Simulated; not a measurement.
**InP: stress in a strained cell**

InP is deformed so: zz strain of +2 %. What stress and forces result, by LAPW, PAW and all-electron datasets made for the crystal?

Method: DFT PBE, scalar-relativistic.

### Step 1. The starting structure

The structure is cubic, space group Fm-3m (No. 225). The conventional cell has a = 5.710 Å, b = 5.710 Å, c = 5.710 Å, α = 90.00°, β = 90.00°, γ = 90.00°. Around In (site symmetry m-3m) lie 6 P at 2.85 Å. P (site symmetry m-3m) has 6 In at 2.85 Å as nearest neighbours.

As a file:

```
In P
1.0
     0.00000    2.85500    2.85500
     2.85500    0.00000    2.85500
     2.85500    2.85500    0.00000
In P
1 1
Direct
  0.00000 0.00000 0.00000
  0.50000 0.50000 0.50000
```

Atoms are numbered in the order of the input: In1, P2.

### Step 2. After the deformation

Space group Fm-3m before, I4/mmm after.

### Step 3. All-electron LAPW

Input file input.yaml:

```yaml
crystal:
  lattice:
    - [0.0, 2.855, 2.9121]
    - [2.855, 0.0, 2.9121]
    - [2.855, 2.855, 0.0]
  atoms:
    - { symbol: In, position: [0.0, 0.0, 0.0] }
    - { symbol: P, position: [0.5, 0.5, 0.5] }
kpoints:
  mp_grid: { grid: [11, 11, 11] }
  band_path:
    path:
      - [0.0, 0.0, 0.0]
      - [0.0, 0.5, 0.5]
      - [0.25, 0.75, 0.5]
      - [0.0, 0.5, 0.0]
      - [0.0, 0.0, 0.0]
      - [0.5, 0.5, 0.0]
      - [0.3701460977, 0.6298539023, 0.0]
      - [-0.3701460977, 0.3701460977, 0.0]
      - [0.0, 0.0, 0.0]
    npoints: 5
scf:
  occupations: { method: fermi_dirac, width: 0.03 }
hamiltonian:
  xc: pbe
  pseudopotentials: { kind: all_electron, lapw: { basis_error: 0.00025 } }
output:
  forces: true
  stress: true
  eigenvalues: true
```

Run with:

```console
> dft run input.yaml --threads 1 --pin off --max-ram 3072MiB --backend cpu --events-out ev --progress --plain --runs-dir out
```

The log of the run, cut to the lines that bear on the results:

```text
LAPW: plane waves up to 7.483 Å⁻¹, error target 2.5e-4 eV per atom; small_component_spin mean_spin; P in spheres of 1.245 Å, 13 of its electrons in bands, Dirac shells []; In in spheres of 1.610 Å, 21 of its electrons in bands, Dirac shells []
[...]
Pseudopotentials: kind: all_electron
Pseudopotential: In, LAPW, valence charge 21, Koelling and Harmon's equation, gaussian nucleus
Pseudopotential: P, LAPW, valence charge 13, Koelling and Harmon's equation, gaussian nucleus
Functional definition: PBE
[...]
Crystal: 2 atoms, lattice volume = 47.473 Å³
Basis set: ecut = 213.35419620881223 eV, 331 PW (Γ), exchange–correlation at level 2
Bands: 21, of which v1, the nominal top of the filled ones, is band 17 counted from 1 (16 counted from 0)
Symmetry: 16 space group operations
Space group: I4/mmm (ITA 139), of the structure as read, at distance tolerance 3.6e-5 Å
k-points: 126 of 1331
[...]
SCF iter   1: F=—  HF=-169355.125247 eV  |F-HF|=—  |Δ(HF+E_count)|=         —  Δρ=2.76e-2  dr2=7.58e-1  ethr=2.23e-3  ⟨swp⟩=2.0  Hψ=17527  notcnv=0
[...]
the basis was enlarged: its passes take 395.6 KiB over the memory plan, 1 of 1 planned eigensolver slots
[...]
SCF iter   8: F=-169354.836473 eV  HF=-169354.836473 eV  |F-HF|=8.29e-9  |Δ(HF+E_count)|=   2.62e-6  Δρ=1.06e-5  dr2=6.84e-8  ethr=5.71e-9  ⟨swp⟩=3.0  Hψ=8297  notcnv=0
[...]
NSCF: frozen V_eff on 41 k-points
SCF converged after 8 iterations
Free energy (F): -169354.836473 eV
[...]
E sigma→0 (E₀):  -169354.835137 eV
Entropy (-TS):   -0.002672 eV (-1.336 meV/atom)
Fermi energy:    9.875756 eV
[...]
--- Forces (eV/Å), atoms counted from 1 ---
  atom   1  In     0.00000000     0.00000000    -0.00000000
  atom   2  P     -0.00000000    -0.00000000     0.00000000
[...]
--- Stress (GPa, compression-positive) ---
       -5.702929      -0.000000      -0.000000
       -0.000000      -5.702929       0.000000
       -0.000000       0.000000      -7.086150
  P = ⅓ Tr σ = -6.1640 GPa (-61.640 kbar)
--- Band table (eV; the first three rows and the last of 126) ---
  k-point 0: bands = ["-157.9968", "-108.4864", "-108.4864", "-108.4835", "-105.1344", "-63.6211", "-63.6157", "-63.6157", "-4.2067", "-4.2061", "-4.1968", "-4.1909", "-4.1909", "-1.3410", "9.5928", "9.6335", "9.6335", "9.8027", "16.8683", "17.0064", "17.0064"]
[...]
```

Wall time 16 s (1 thread of Intel Xeon 6975P-C (Granite Rapids), shared host); peak memory 0.54 GiB.

This run gives: pressure -6.16 GPa; no gap.

### Step 4. PAW with frozen cores

Input file input.yaml:

```yaml
crystal:
  lattice:
    - [0.0, 2.855, 2.9121]
    - [2.855, 0.0, 2.9121]
    - [2.855, 2.855, 0.0]
  atoms:
    - { symbol: In, position: [0.0, 0.0, 0.0] }
    - { symbol: P, position: [0.5, 0.5, 0.5] }
kpoints:
  mp_grid: { grid: [11, 11, 11] }
scf:
  occupations: { method: fermi_dirac, width: 0.03 }
hamiltonian:
  xc: pbe
  pseudopotentials: { kind: paw }
output:
  forces: true
  stress: true
  eigenvalues: true
  efg: { contact_densities: true }
```

Run with:

```console
> dft run input.yaml --threads 1 --pin off --max-ram 3072MiB --backend cpu --events-out ev --progress --plain --runs-dir out
```

The log of the run, cut to the lines that bear on the results:

```text
In: output.efg is read without spin–orbit coupling, which moves field gradients at and beside such atoms by some per cent and up to a factor of two; PAW files take it under magnetization.noncollinear and magnetization.spin_orbit
[...]
Pseudopotentials: kind: paw
Pseudopotential: In, paw, valence charge 13, recommended cutoff 420 eV (normal)
Pseudopotential: P, paw, valence charge 5, recommended cutoff 420 eV (normal)
[... 1 set-up line as earlier in the session ...]
[...]
Crystal: 2 atoms, lattice volume = 47.473 Å³
Basis set: ecut = 420 eV, 941 PW (Γ), exchange–correlation on 60×60×54 points (8 copies of the dense FFT grid, shifted against one another)
Bands: 13, of which v1, the nominal top of the filled ones, is band 9 counted from 1 (8 counted from 0)
[... 2 set-up lines as earlier in the session ...]
k-points: 126 of 1331
[...]
Fermi energy:    7.646791 eV
[...]
--- Forces (eV/Å), atoms counted from 1 ---
  atom   1  In     0.00000000     0.00000000     0.00000000
  atom   2  P     -0.00000000    -0.00000000    -0.00000000
[...]
--- Stress (GPa, compression-positive) ---
       -5.711428       0.000000      -0.000000
        0.000000      -5.711428      -0.000000
       -0.000000      -0.000000      -7.092860
  P = ⅓ Tr σ = -6.1719 GPa (-61.719 kbar)
--- PAW observables at the nuclei: V_zz in 10²¹ V/m², potentials from the cell's mean, atoms counted from 1 ---
  atom   1  In V_zz =    +1.768895   η = 0.0000   by run symmetry: allowed
            electrostatic potential = -7937.124581 V   contact ρ = 1133022.465560 e/Å³
  atom   2  P  V_zz =    -0.203756   η = 0.0000   by run symmetry: allowed
            electrostatic potential = -1495.625538 V   contact ρ = 16026.656817 e/Å³
--- Band table (eV; the first three rows and the last of 126) ---
  k-point 0: bands = ["-6.4332", "-6.4319", "-6.4227", "-6.4173", "-6.4173", "-3.5699", "7.3646", "7.4045", "7.4045", "7.5738", "14.6389", "14.7769", "14.7769"]
[...]
```

Run time: 3.6 s. Hardware: 1 thread of Intel Xeon 6975P-C (Granite Rapids), shared host; peak memory 0.44 GiB.

Read from it: pressure -6.17 GPa; no gap; Vzz In1 1.77 (η = 0.00), P2 -0.20 (η = 0.00) (10²¹ V/m²).

### Step 5. Datasets made for this crystal

Changes to input.yaml since step 4:

```diff
@@ -14,3 +14,3 @@
   xc: pbe
-  pseudopotentials: { kind: paw }
+  pseudopotentials: { kind: all_electron, datasets: crystal }
 output:
```

Run with:

```console
> dft run input.yaml --threads 1 --pin off --max-ram 3072MiB --backend cpu --events-out ev --progress --plain --runs-dir out
```

The log of the run, cut to the lines that bear on the results:

```text
[...]
In: output.efg is read without spin–orbit coupling, which moves field gradients at and beside such atoms by some per cent and up to a factor of two; PAW files take it under magnetization.noncollinear and magnetization.spin_orbit
[...]
[... 1 set-up line as earlier in the session ...]
Pseudopotential: In, paw, valence charge 13, recommended cutoff 240 eV (normal), Koelling and Harmon's equation, gaussian nucleus
Pseudopotential: P, paw, valence charge 5, recommended cutoff 240 eV (normal), Koelling and Harmon's equation, gaussian nucleus
[... 1 set-up line as earlier in the session ...]
[...]
Crystal: 2 atoms, lattice volume = 47.473 Å³
Basis set: ecut = 240 eV, 411 PW (Γ), exchange–correlation on 48×48×48 points (8 copies of the dense FFT grid, shifted against one another)
Bands: 13, of which v1, the nominal top of the filled ones, is band 9 counted from 1 (8 counted from 0)
[... 1 set-up line as earlier in the session ...]
[...]
--- Forces (eV/Å), atoms counted from 1 ---
  atom   1  In     0.00000000     0.00000000    -0.00000000
  atom   2  P     -0.00000000    -0.00000000     0.00000000
[...]
--- Stress (GPa, compression-positive) ---
       -5.701898       0.000000      -0.000000
        0.000000      -5.701898      -0.000000
       -0.000000      -0.000000      -7.085621
  P = ⅓ Tr σ = -6.1631 GPa (-61.631 kbar)
--- PAW observables at the nuclei: V_zz in 10²¹ V/m², potentials from the cell's mean, atoms counted from 1 ---
  atom   1  In V_zz =    +1.771095   η = 0.0000   by run symmetry: allowed
            electrostatic potential = -7937.037766 V   contact ρ = 1132963.558351 e/Å³
  atom   2  P  V_zz =    -0.199241   η = 0.0000   by run symmetry: allowed
            electrostatic potential = -1495.559972 V   contact ρ = 16039.615167 e/Å³
--- Band table (eV; the first three rows and the last of 126) ---
  k-point 0: bands = ["-4.2065", "-4.2060", "-4.1966", "-4.1906", "-4.1906", "-1.3411", "9.5927", "9.6333", "9.6333", "9.8026", "16.8682"]
[...]
```

It took 6.5 s on 1 thread of Intel Xeon 6975P-C (Granite Rapids), shared host; peak memory 0.52 GiB.

Read from it: pressure -6.16 GPa; no gap; Vzz In1 1.77 (η = 0.00), P2 -0.20 (η = 0.00) (10²¹ V/m²).

### Step 6. Side by side

Stress (GPa, compression positive):

```csv
method,xx,yy,zz,yz,xz,xy
LAPW,-5.70,-5.70,-7.09,0.00,0.00,0.00
PAW,-5.71,-5.71,-7.09,0.00,0.00,0.00
crystal datasets,-5.70,-5.70,-7.09,0.00,0.00,0.00
```

```
          method  pressure (GPa)  Vzz In1 (10²¹ V/m²)  Vzz P2 (10²¹ V/m²)  SCF cycles, all passes
            LAPW           -6.16                    –                   –                       8
             PAW           -6.17                 1.77               -0.20                       7
crystal datasets           -6.16                 1.77               -0.20                       8
```

### Step 7. Summary of results

```
                                 quantity                                              value
                                 pressure  LAPW -6.16, PAW -6.17, crystal datasets -6.16 GPa
largest shear or deviatoric stress (LAPW)                                           0.92 GPa
```

The largest part of the stress beyond the pressure is 0.92 GPa in size, in the zz component; the atoms are carried along and not relaxed. No run of the undeformed cell stands beside it, so the pressure holds what the given cell had before the change. PAW: stress within 0.01 GPa of LAPW. Crystal datasets: stress within 0.01 GPa of LAPW.
